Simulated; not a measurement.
# CuO: magnetic states

Aim: for CuO, compare magnetic states.

Program: an electronic-structure code. Level of theory: DFT r2SCAN, scalar-relativistic, plane waves, PAW. These are calculated values, not measurements.

## (1) The starting structure

The structure is monoclinic, space group C2/c (No. 15). The conventional cell has a = 4.684 Å, b = 3.423 Å, c = 5.129 Å, α = 90.00°, β = 99.54°, γ = 90.00°. Around Cu (site symmetry -1) lie 4 O at 1.95 to 1.96 Å. Around O (site symmetry 2) lie 4 Cu at 1.95 to 1.96 Å.

Structure file:

```
CELL_PARAMETERS angstrom
9.36800 0.00000 0.00000
0.00000 3.42300 0.00000
-1.70012 0.00000 10.11613
ATOMIC_POSITIONS crystal
Cu 0.12500 0.25000 0.00000
Cu 0.12500 0.25000 0.50000
Cu 0.62500 0.25000 0.00000
Cu 0.62500 0.25000 0.50000
Cu 0.37500 0.75000 0.00000
Cu 0.37500 0.75000 0.50000
Cu 0.87500 0.75000 0.00000
Cu 0.87500 0.75000 0.50000
Cu 0.12500 0.75000 0.25000
Cu 0.12500 0.75000 0.75000
Cu 0.62500 0.75000 0.25000
Cu 0.62500 0.75000 0.75000
Cu 0.37500 0.25000 0.25000
Cu 0.37500 0.25000 0.75000
Cu 0.87500 0.25000 0.25000
Cu 0.87500 0.25000 0.75000
O 0.00000 0.41840 0.12500
O 0.00000 0.41840 0.62500
O 0.50000 0.41840 0.12500
O 0.50000 0.41840 0.62500
O 0.25000 0.91840 0.12500
O 0.25000 0.91840 0.62500
O 0.75000 0.91840 0.12500
O 0.75000 0.91840 0.62500
O 0.00000 0.58160 0.37500
O 0.00000 0.58160 0.87500
O 0.50000 0.58160 0.37500
O 0.50000 0.58160 0.87500
O 0.25000 0.08160 0.37500
O 0.25000 0.08160 0.87500
O 0.75000 0.08160 0.37500
O 0.75000 0.08160 0.87500
```

The structure rests on an entry of the Crystallography Open Database; cell or positions may have been set otherwise for this series.

## (2) Single point: CuO

input.yaml

```yaml
crystal:
  lattice:
    - [9.368, 0.0, 0.0]
    - [0.0, 3.423, 0.0]
    - [-1.700121148, 0.0, 10.1161332574]
  atoms:
    - { symbol: Cu, position: [0.125, 0.25, 0.0], spin: 1.0 }
    - { symbol: Cu, position: [0.125, 0.25, 0.5], spin: -1.0 }
    - { symbol: Cu, position: [0.625, 0.25, 0.0], spin: -1.0 }
    - { symbol: Cu, position: [0.625, 0.25, 0.5], spin: 1.0 }
    - { symbol: Cu, position: [0.375, 0.75, 0.0], spin: -1.0 }
    - { symbol: Cu, position: [0.375, 0.75, 0.5], spin: 1.0 }
    - { symbol: Cu, position: [0.875, 0.75, 0.0], spin: 1.0 }
    - { symbol: Cu, position: [0.875, 0.75, 0.5], spin: -1.0 }
    - { symbol: Cu, position: [0.125, 0.75, 0.25], spin: 1.0 }
    - { symbol: Cu, position: [0.125, 0.75, 0.75], spin: -1.0 }
    - { symbol: Cu, position: [0.625, 0.75, 0.25], spin: -1.0 }
    - { symbol: Cu, position: [0.625, 0.75, 0.75], spin: 1.0 }
    - { symbol: Cu, position: [0.375, 0.25, 0.25], spin: 1.0 }
    - { symbol: Cu, position: [0.375, 0.25, 0.75], spin: -1.0 }
    - { symbol: Cu, position: [0.875, 0.25, 0.25], spin: -1.0 }
    - { symbol: Cu, position: [0.875, 0.25, 0.75], spin: 1.0 }
    - { symbol: O, position: [0.0, 0.4184, 0.125] }
    - { symbol: O, position: [0.0, 0.4184, 0.625] }
    - { symbol: O, position: [0.5, 0.4184, 0.125] }
    - { symbol: O, position: [0.5, 0.4184, 0.625] }
    - { symbol: O, position: [0.25, 0.9184, 0.125] }
    - { symbol: O, position: [0.25, 0.9184, 0.625] }
    - { symbol: O, position: [0.75, 0.9184, 0.125] }
    - { symbol: O, position: [0.75, 0.9184, 0.625] }
    - { symbol: O, position: [0.0, 0.5816, 0.375] }
    - { symbol: O, position: [0.0, 0.5816, 0.875] }
    - { symbol: O, position: [0.5, 0.5816, 0.375] }
    - { symbol: O, position: [0.5, 0.5816, 0.875] }
    - { symbol: O, position: [0.25, 0.0816, 0.375] }
    - { symbol: O, position: [0.25, 0.0816, 0.875] }
    - { symbol: O, position: [0.75, 0.0816, 0.375] }
    - { symbol: O, position: [0.75, 0.0816, 0.875] }
magnetization:
  spin_polarized: true
scf:
  occupations: { method: gaussian, width: 0.02 }
output:
  forces: true
  stress: true
  populations: true
  write_density: true
  write_potential: true
  elf: true
  volumetric_format: npy
hamiltonian:
  xc: r2scan
kpoints:
  mp_grid: { grid: [2, 6, 2] }
```

On the command line:

```sh
$ dft run input.yaml --threads 4 --pin off --max-ram 12288MiB --backend cpu --events-out ev --progress --plain --runs-dir out
```

Log:

```text
Warning: RAYON_NUM_THREADS=4 ignored (pool sized by the plan → 4); use --threads N
Engine: dft, aarch64-unknown-linux-gnu
Pseudopotentials: kind: paw
Pseudopotential: Cu, paw, valence charge 19, recommended cutoff 500 eV (meta_gga), Cu.paw
Pseudopotential: O, paw, valence charge 6, recommended cutoff 500 eV (meta_gga), O.paw
Functional definition: r2SCAN
  parameter k0 = 0.174
  parameter k1 = 0.065
  parameter a1 = 4.9479
  exchange = r2scan_x(k0 = k0, k1 = k1, a1 = a1)
  correlation = r2scan_c
Crystal: 32 atoms, lattice volume = 324.391 Å³
Basis set: ecut = 500 eV, 8225 PW (Γ), exchange–correlation on 288×100×300 points (64 copies of the dense FFT grid, shifted against one another)
Bands: 250, of which v1, the nominal top of the filled ones, is band 200 counted from 1 (199 counted from 0)
Symmetry: 8 space group operations
Space group: P21/c (ITA 14), of the structure as read, at distance tolerance 6.9e-5 Å
Magnetic group: BNS 14.80 (UNI 87), of the structure as read, at distance tolerance 6.9e-5 Å
k-points: 16 of 24
Non-local potential: Cu, projectors of the file, l = 0: 3, l = 1: 2, l = 2: 3, l = 3: 1
Non-local potential: O, projectors of the file, l = 0: 2, l = 1: 2, l = 2: 1
PAW form: soft (Blöchl's): semilocal exchange-correlation on the pseudo side does not see the compensation charge
PAW frozen core: Cu, regenerated for the run's functional (the file was generated under x = pbe(κ = 0.804, μ = 0.2195149727645171), c = pbe(β = 0.06672455060314922))
PAW frozen core: O, regenerated for the run's functional (the file was generated under x = pbe(κ = 0.804, μ = 0.2195149727645171), c = pbe(β = 0.06672455060314922))
PAW one-centre angular grid: Cu, 590 points (default); XC on 160 Gauss nodes
PAW one-centre angular grid: O, 302 points (default); XC on 160 Gauss nodes
Initial density: superposition of atomic densities (chi_scale 0.1, normalization cell, long waves kept (reshape's long-wave potential 0.00 eV rms))
Starting moments: Σ|m| = 16 μB on 16 of 32 sites
Starting magnetic order: antiferromagnet; a translation exchanges its spin sublattices: spin-degenerate at every k-point
Initial wavefunctions: pseudopotential atomic-orbital guess
Functional: x = r2scan, c = r2scan; τ floored in thin density (d = 2e-4 eV/Å³)
the translation (0, 0, 0.5) carries every atom to within crystal.symmetry.tolerance of an atom of its element with the starting moment reversed, but both spin channels are solved: the dense FFT box has an odd point count along it
iter 1 solved again at ethr=8.19e-4 eV; its pass at ethr=3.10e-3 eV (dr2=3.27e0 eV) is discarded
SCF iter   1: F=—  HF=-115171.180337 eV  |F-HF|=—  |Δ(HF+E_count)|=         —  Δρ=6.66e-2 (↑6.66e-2 ↓6.66e-2)  dr2=3.29e0  dr2_τ=2.80e-1  dr2_m=1.06e1  M=-0.000 μB ∫|m|=8.496 μB  β_m=0.30  ethr=8.19e-4  ⟨swp⟩=2.0  Hψ=35391  notcnv=0
preconditioner: auto → Resta (q_TF=auto, 2.825 Å⁻¹)  ε∞=7.3  [insulator: Δε(μ)=0.038 eV  Ē_g=13.514 eV  σ=0.020 eV  W_gap=0.82  n_scr=134 (ndim 8)  ℏωp=34.0 eV  f_vac=0.000  D(μ)=3.81/eV (n_scr^D=16)  ε∞_Penn≈7.3]
spin=Collinear: Resta preconditioning applied to the charge; magnetization (m = ρ↑ − ρ↓) channel mixes plain (no charge-response kernel on spin).
SCF iter   2: F=—  HF=-115174.688108 eV  |F-HF|=—  |Δ(HF+E_count)|=    3.51e0  Δρ=4.18e-2 (↑4.18e-2 ↓4.18e-2)  dr2=2.07e0  dr2_τ=7.92e-2  dr2_m=3.61e0  M=0.000 μB ∫|m|=9.848 μB  β_m=0.30  ethr=8.19e-4  ⟨swp⟩=2.0  Hψ=11914  notcnv=0  κ⁻¹=1.0e0(r=1)
spin-set hold released at iteration 2 (site moments show no strong build): the magnetisation degrees of freedom join the quasi-Newton model from the next iteration; the mixer history was kept
SCF iter   3: F=—  HF=-115176.591033 eV  |F-HF|=—  |Δ(HF+E_count)|=    1.90e0  Δρ=2.98e-2 (↑2.98e-2 ↓2.98e-2)  dr2=1.49e0  dr2_τ=4.53e-2  dr2_m=1.54e0  M=0.000 μB ∫|m|=10.476 μB  β_m=0.30  ethr=5.16e-4  ⟨swp⟩=2.0  Hψ=9476  notcnv=0  defer=1320  κ⁻¹=7.0e-2(r=2)
SCF iter   4: F=—  HF=-115179.234752 eV  |F-HF|=—  |Δ(HF+E_count)|=    2.64e0  Δρ=1.24e-2 (↑1.24e-2 ↓1.24e-2)  dr2=5.94e-1  dr2_τ=8.90e-3  dr2_m=1.55e-1  M=0.000 μB ∫|m|=11.967 μB  β_m=0.30  ethr=3.74e-4  ⟨swp⟩=2.0  Hψ=11250  notcnv=0  defer=1338  κ⁻¹=3.2e-3(r=3)
SCF iter   5: F=—  HF=-115179.534710 eV  |F-HF|=—  |Δ(HF+E_count)|=   3.00e-1  Δρ=7.90e-3 (↑7.90e-3 ↓7.90e-3)  dr2=2.02e-1  dr2_τ=3.32e-3  dr2_m=8.50e-2  M=0.000 μB ∫|m|=12.507 μB  β_m=0.30  ethr=1.49e-4  ⟨swp⟩=2.0  Hψ=9476  notcnv=0  defer=1340  κ⁻¹=2.2e-3(r=4)
SCF iter   6: F=—  HF=-115179.599244 eV  |F-HF|=—  |Δ(HF+E_count)|=   6.45e-2  Δρ=1.92e-3 (↑1.92e-3 ↓1.92e-3)  dr2=1.23e-2  dr2_τ=2.46e-4  dr2_m=4.02e-3  M=0.000 μB ∫|m|=13.153 μB  β_m=0.30  ethr=5.04e-5  ⟨swp⟩=2.0  Hψ=11272  notcnv=0  defer=1340  κ⁻¹=9.4e-5(r=5)
SCF iter   7: F=—  HF=-115179.613220 eV  |F-HF|=—  |Δ(HF+E_count)|=   1.40e-2  Δρ=9.45e-4 (↑9.45e-4 ↓9.45e-4)  dr2=3.44e-3  dr2_τ=4.50e-5  dr2_m=4.36e-4  M=0.000 μB ∫|m|=13.097 μB  β_m=0.30  ethr=3.08e-6  ⟨swp⟩=2.0  Hψ=11378  notcnv=0  defer=1340  κ⁻¹=6.7e-5(r=6)
SCF iter   8: F=—  HF=-115179.616826 eV  |F-HF|=—  |Δ(HF+E_count)|=   3.61e-3  Δρ=6.37e-4 (↑6.36e-4 ↓6.37e-4)  dr2=1.74e-3  dr2_τ=1.55e-5  dr2_m=1.79e-4  M=0.000 μB ∫|m|=13.086 μB  β_m=0.30  ethr=8.61e-7  ⟨swp⟩=2.0  Hψ=10756  notcnv=0  defer=1340  κ⁻¹=1.4e-5(r=7)
SCF iter   9: F=—  HF=-115179.618424 eV  |F-HF|=—  |Δ(HF+E_count)|=   1.60e-3  Δρ=2.11e-4 (↑2.11e-4 ↓2.11e-4)  dr2=2.26e-4  dr2_τ=2.21e-6  dr2_m=3.70e-5  M=0.000 μB ∫|m|=13.069 μB  β_m=0.30  ethr=4.36e-7  ⟨swp⟩=2.0  Hψ=10756  notcnv=0  defer=1340  κ⁻¹=6.6e-7(r=8)
SCF iter  10: F=—  HF=-115179.618405 eV  |F-HF|=—  |Δ(HF+E_count)|=   1.84e-5  Δρ=1.08e-4 (↑1.08e-4 ↓1.08e-4)  dr2=5.67e-5  dr2_τ=7.10e-7  dr2_m=1.26e-5  M=0.000 μB ∫|m|=13.068 μB  β_m=0.30  ethr=5.66e-8  ⟨swp⟩=1.0  Hψ=6660  notcnv=0  defer=1340  κ⁻¹=1.9e-6(r=8)
SCF iter  11: F=—  HF=-115179.617911 eV  |F-HF|=—  |Δ(HF+E_count)|=   4.94e-4  Δρ=5.57e-5 (↑5.56e-5 ↓5.57e-5)  dr2=1.90e-5  dr2_τ=1.10e-7  dr2_m=2.24e-6  M=0.000 μB ∫|m|=13.077 μB  β_m=0.30  ethr=1.42e-8  ⟨swp⟩=2.0  Hψ=11012  notcnv=0  defer=1340  κ⁻¹=6.9e-8(r=8)
SCF iter  12: F=—  HF=-115179.617908 eV  |F-HF|=—  |Δ(HF+E_count)|=   2.59e-6  Δρ=3.94e-5 (↑3.93e-5 ↓3.94e-5)  dr2=9.55e-6  dr2_τ=6.99e-8  dr2_m=1.20e-6  M=0.000 μB ∫|m|=13.077 μB  β_m=0.30  ethr=4.74e-9  ⟨swp⟩=1.0  Hψ=6660  notcnv=0  defer=1340  κ⁻¹=2.7e-8(r=8)
SCF iter  13: F=—  HF=-115179.617906 eV  |F-HF|=—  |Δ(HF+E_count)|=   2.55e-6  Δρ=6.20e-6 (↑6.20e-6 ↓6.15e-6)  dr2=1.82e-7  dr2_τ=5.20e-9  dr2_m=5.50e-8  M=0.000 μB ∫|m|=13.079 μB  β_m=0.30  ethr=2.39e-9  ⟨swp⟩=2.0  Hψ=10862  notcnv=0  defer=1340  κ⁻¹=1.6e-9(r=8)
SCF iter  14: F=-115179.617906 eV  HF=-115179.617906 eV  |F-HF|=6.89e-8  |Δ(HF+E_count)|=   4.75e-8  Δρ=3.63e-6 (↑3.63e-6 ↓3.62e-6)  dr2=3.03e-8  dr2_τ=1.62e-9  dr2_m=1.42e-8  M=0.000 μB ∫|m|=13.079 μB  ethr=2.50e-11  ⟨swp⟩=11.1  Hψ=50285  notcnv=0
SCF 1 converged in 14 iterations: F = -115179.617906 eV  dr2 = 3.03e-8
this state was not tested for a lower state beside it, because the mixer in use, unlike msr1, does not test its closes by its own steps (another_mixer; see scf.mixing.algorithm and scf.lower_state_search)
SCF converged after 14 iterations
Magnetization: 0.0000 μB (200.0000 up, 200.0000 down)
Absolute magnetization: 12.9542 μB (∫|ρ↑−ρ↓|, with the PAW one-centre terms)
Spin contamination: 6.1395 ħ² per cell (⟨S²⟩ above its minimum at these occupations)
Per-site moments (μB) at R_I (Å): [(0.575845697440804, 0.8047527440498596), (-0.5758458114091436, 0.8047527440498599), (-0.5758458114091435, 0.8047527440498596), (0.5758456974408037, 0.8047527440498599), (-0.575845811409144, 0.8047527440498596), (0.5758456974408034, 0.8047527440498597), (0.5758456974408035, 0.8047527440498597), (-0.5758458114091438, 0.8047527440498599), (0.5758456974408038, 0.8047527440498597), (-0.5758458114091431, 0.8047527440498596), (-0.5758458114091431, 0.8047527440498596), (0.5758456974408038, 0.8047527440498596), (0.5758456974408038, 0.8047527440498596), (-0.5758458114091431, 0.8047527440498596), (-0.5758458114091433, 0.8047527440498596), (0.5758456974408037, 0.8047527440498596), (0.14954096775127557, 0.8047527440498597), (-0.14954086158693172, 0.8047527440498596), (-0.14954086158693186, 0.8047527440498597), (0.1495409677512756, 0.8047527440498596), (0.14954096775127584, 0.8047527440498596), (-0.1495408615869317, 0.8047527440498596), (-0.14954086158693167, 0.8047527440498596), (0.14954096775127582, 0.8047527440498599), (-0.1495408615869316, 0.8047527440498596), (0.1495409677512757, 0.8047527440498596), (0.14954096775127584, 0.8047527440498596), (-0.14954086158693147, 0.8047527440498596), (0.14954096775127573, 0.8047527440498597), (-0.14954086158693175, 0.8047527440498596), (-0.14954086158693178, 0.8047527440498596), (0.14954096775127584, 0.8047527440498599)]
Free energy (F): -115179.617906 eV
Harris-Foulkes:  -115179.617906 eV  (|F-HF|=6.89e-8)
Internal energy: -115179.617906 eV  (E = F + TS)
E sigma→0 (E₀):  -115179.617906 eV
Fermi energy:    12.015899 eV
--- Per-component energies (eV) ---
  E_band       = -7414.163896
  E_kinetic    = 7548.316087
  E_local      = -77369.817915  (includes V_loc(G=0)·N_el)
  E_nonlocal   = 7072.418675
  E_hartree    = 33539.946508
  E_xc         = -2495.134709
  E_vxc        = -3644.992628  (∫ρ·V_xc dr)
  E_paw        = -29359.548700  (= ΣΔE_a)
  E_vpaw       = -8342.210107  (= ΣTr[D̂ρ^β])
  E_aug_tail   = 0.019624  (compensation charges beyond the density's cutoff)
  E_vtau       = 242.199422  (kinetic-family band-sum trace: ∫τ·v_τ [+ j·A + Jᵃ·Aᵃ] dr)
  E_ewald      = -54110.488692
  E_core_change = -5.328782  (= ΣΔE_core)
  E_smearing   = -0.000000  (= −TS)
  E_closure    = -0.000000  (closes the sum)
  Σ components = -115179.617906   (vs F -115179.617906, Δ=0.00e0)
--- Forces (eV/Å), atoms counted from 1 ---
  atom   1  Cu    -0.12584228     0.08252463     0.05308053
  atom   2  Cu    -0.12584132     0.08252452     0.05307987
  atom   3  Cu    -0.12584132     0.08252452     0.05307987
  atom   4  Cu    -0.12584228     0.08252463     0.05308053
  atom   5  Cu     0.12584132    -0.08252452    -0.05307987
  atom   6  Cu     0.12584228    -0.08252463    -0.05308053
  atom   7  Cu     0.12584228    -0.08252463    -0.05308053
  atom   8  Cu     0.12584132    -0.08252452    -0.05307987
  atom   9  Cu     0.12584228     0.08252463    -0.05308053
  atom  10  Cu     0.12584132     0.08252452    -0.05307987
  atom  11  Cu     0.12584132     0.08252452    -0.05307987
  atom  12  Cu     0.12584228     0.08252463    -0.05308053
  atom  13  Cu    -0.12584228    -0.08252463     0.05308053
  atom  14  Cu    -0.12584132    -0.08252452     0.05307987
  atom  15  Cu    -0.12584132    -0.08252452     0.05307987
  atom  16  Cu    -0.12584228    -0.08252463     0.05308053
  atom  17  O     -0.02905731     0.17153734     0.03650434
  atom  18  O     -0.02905614     0.17153791     0.03650343
  atom  19  O     -0.02905614     0.17153791     0.03650343
  atom  20  O     -0.02905731     0.17153734     0.03650434
  atom  21  O      0.02905731     0.17153734    -0.03650434
  atom  22  O      0.02905614     0.17153791    -0.03650343
  atom  23  O      0.02905614     0.17153791    -0.03650343
  atom  24  O      0.02905731     0.17153734    -0.03650434
  atom  25  O      0.02905614    -0.17153791    -0.03650343
  atom  26  O      0.02905731    -0.17153734    -0.03650434
  atom  27  O      0.02905731    -0.17153734    -0.03650434
  atom  28  O      0.02905614    -0.17153791    -0.03650343
  atom  29  O     -0.02905731    -0.17153734     0.03650434
  atom  30  O     -0.02905614    -0.17153791     0.03650343
  atom  31  O     -0.02905614    -0.17153791     0.03650343
  atom  32  O     -0.02905731    -0.17153734     0.03650434
  max |Σ_I F_I| component: 1.25e-16 eV/Å
--- Stress (GPa, compression-positive) ---
       -2.161443      -0.000000       0.105346
       -0.000000       0.853074       0.000000
        0.105347       0.000000      -1.535070
  P = ⅓ Tr σ = -0.9478 GPa (-9.478 kbar)
--- Band table (eV; the first three rows and the last of 32) ---
[... 4 lines left out ...]
--- Löwdin populations: 32 sites ---
  site symbol       q [e]    m [muB]
     0     Cu     17.8985     0.5028
     1     Cu     17.8985    -0.5028
     2     Cu     17.8985    -0.5028
     3     Cu     17.8985     0.5028
     4     Cu     17.8985    -0.5028
     5     Cu     17.8985     0.5028
     6     Cu     17.8985     0.5028
     7     Cu     17.8985    -0.5028
     8     Cu     17.8985     0.5028
     9     Cu     17.8985    -0.5028
    10     Cu     17.8985    -0.5028
    11     Cu     17.8985     0.5028
    12     Cu     17.8985     0.5028
    13     Cu     17.8985    -0.5028
    14     Cu     17.8985    -0.5028
    15     Cu     17.8985     0.5028
    16      O      6.9825     0.1918
    17      O      6.9825    -0.1918
    18      O      6.9825    -0.1918
    19      O      6.9825     0.1918
    20      O      6.9825     0.1918
    21      O      6.9825    -0.1918
    22      O      6.9825    -0.1918
    23      O      6.9825     0.1918
    24      O      6.9825    -0.1918
    25      O      6.9825     0.1918
    26      O      6.9825     0.1918
    27      O      6.9825    -0.1918
    28      O      6.9825     0.1918
    29      O      6.9825    -0.1918
    30      O      6.9825    -0.1918
    31      O      6.9825     0.1918
  spilling = 0.004760 (of n_electrons = 400.000000)
```

Run time: 2.2 min. Hardware: 4 threads of Arm Neoverse V2, shared host; peak memory 4 GiB.

Per atom:

| atom | moment in the atom's sphere (μB) | Löwdin electrons |
| --- | --- | --- |
| Cu1 | 0.58 | 17.90 |
| Cu2 | -0.58 | 17.90 |
| Cu3 | -0.58 | 17.90 |
| Cu4 | 0.58 | 17.90 |
| Cu5 | -0.58 | 17.90 |
| Cu6 | 0.58 | 17.90 |
| Cu7 | 0.58 | 17.90 |
| Cu8 | -0.58 | 17.90 |
| Cu9 | 0.58 | 17.90 |
| Cu10 | -0.58 | 17.90 |
| Cu11 | -0.58 | 17.90 |
| Cu12 | 0.58 | 17.90 |
| Cu13 | 0.58 | 17.90 |
| Cu14 | -0.58 | 17.90 |
| Cu15 | -0.58 | 17.90 |
| Cu16 | 0.58 | 17.90 |
| O17 | 0.15 | 6.98 |
| O18 | -0.15 | 6.98 |
| O19 | -0.15 | 6.98 |
| O20 | 0.15 | 6.98 |
| O21 | 0.15 | 6.98 |
| O22 | -0.15 | 6.98 |
| O23 | -0.15 | 6.98 |
| O24 | 0.15 | 6.98 |
| O25 | -0.15 | 6.98 |
| O26 | 0.15 | 6.98 |
| O27 | 0.15 | 6.98 |
| O28 | -0.15 | 6.98 |
| O29 | 0.15 | 6.98 |
| O30 | -0.15 | 6.98 |
| O31 | -0.15 | 6.98 |
| O32 | 0.15 | 6.98 |

The Löwdin counts miss 1.90 of the 400 electrons, which the atomic orbitals do not span, so they are no charges.

Density in a lattice plane of the grid's cell (edges 9.37 and 10.26 Å, at 0.250 of the third edge), which holds Cu.

Ten even steps from '0' (0.06 e/Å³) to '9' (55.65 e/Å³):
```
0011000000000110000000
0000000000000000000000
0000000000000000000000
0000000011000000000110
0000000194000000001940
0000000010000000000100
0000000000000000000000
0000000000000000000000
0001000000000010000000
0049100000000491000000
0011000000000110000000
0000000000000000000000
0000000000000000000000
0000000011000000000110
0000000194000000001940
0000000010000000000100
0000000000000000000000
0000000000000000000000
0001000000000010000000
0049100000000491000000
```
Columns run along the first of these edges and rows up along the second, over one cell in 22 and 20 even steps from the bottom left corner. Atoms in the plane (fractional): Cu at (0.12, 0.00), Cu at (0.12, 0.50), Cu at (0.62, 0.00), Cu at (0.62, 0.50), Cu at (0.37, 0.25), Cu at (0.38, 0.75), Cu at (0.88, 0.25), Cu at (0.88, 0.75).

ELF in the same plane.

Ten even steps from '0' (0.03) to '9' (0.89):
```
0133135300001331353000
2100589710121005987101
2101789500121017985001
0000353133100003531331
0000001397200000013972
5510000142154100002321
9840022001798400220018
9810022004897100220048
5123200001451241000015
0279310000002793100000
0133135300001331353000
2100589710121005987101
2101789500121017985001
0000353133100003531331
0000001397200000013972
5510000142154100002321
9840022001798400220018
9810022004897100220048
5123200001451241000015
0279310000002793100000
```
Columns run along the first of these edges and rows up along the second, over one cell in 22 and 20 even steps from the bottom left corner. Atoms in the plane (fractional): Cu at (0.12, 0.00), Cu at (0.12, 0.50), Cu at (0.62, 0.00), Cu at (0.62, 0.50), Cu at (0.37, 0.25), Cu at (0.38, 0.75), Cu at (0.88, 0.25), Cu at (0.88, 0.75).

Both are smooth fields of the valence electrons: close to the nuclei they are not physical.

Spin density (up less down) in a lattice plane of the grid's cell (edges 9.37 and 10.26 Å, at 0.250 of the third edge), which holds Cu.

Ten even steps from ' ' (-2.11 e/Å³) to '@' (2.11 e/Å³):
```
==++++++++========++++++========++++++++====
==========++======++++++++++++++==++++++====
==++==========++++++++++==++++++++++========
==++++======++========++====++++++==++++++++
======++++++++==  ::==++++++========++@@##++
======++++++++========++++++========++++++++
======++++++++++++++==++++++==============++
====++++++++++==++++++++++==========++======
==========++++==++++++++++++++++====++======
++==::  ==++++++++======++##@@++======++++++
++========++++++++======++++++++========++++
++++++++++==++++++==============++======++++
++==++++++++++==========++==========++++++++
++====++++++==++++++++==++++======++========
++++++========++@@##++======++++++++==  ::==
++++++========++++++++======++++++++========
++++++==============++======++++++++++++++==
++++==========++==========++++++++++==++++++
++++++++++====++================++++==++++++
==++##@@++========++++++==::  ==++++++======
```
Columns run along the first of these edges and rows up along the second, over one cell in 22 and 20 even steps from the bottom left corner. Atoms in the plane (fractional): Cu at (0.12, 0.00), Cu at (0.12, 0.50), Cu at (0.62, 0.00), Cu at (0.62, 0.50), Cu at (0.37, 0.25), Cu at (0.38, 0.75), Cu at (0.88, 0.25), Cu at (0.88, 0.75).

Outside the cores ELF peaks at 0.83 in the shell around O, 0.6 Å from O.

(Part 1 of 4 ends here.)
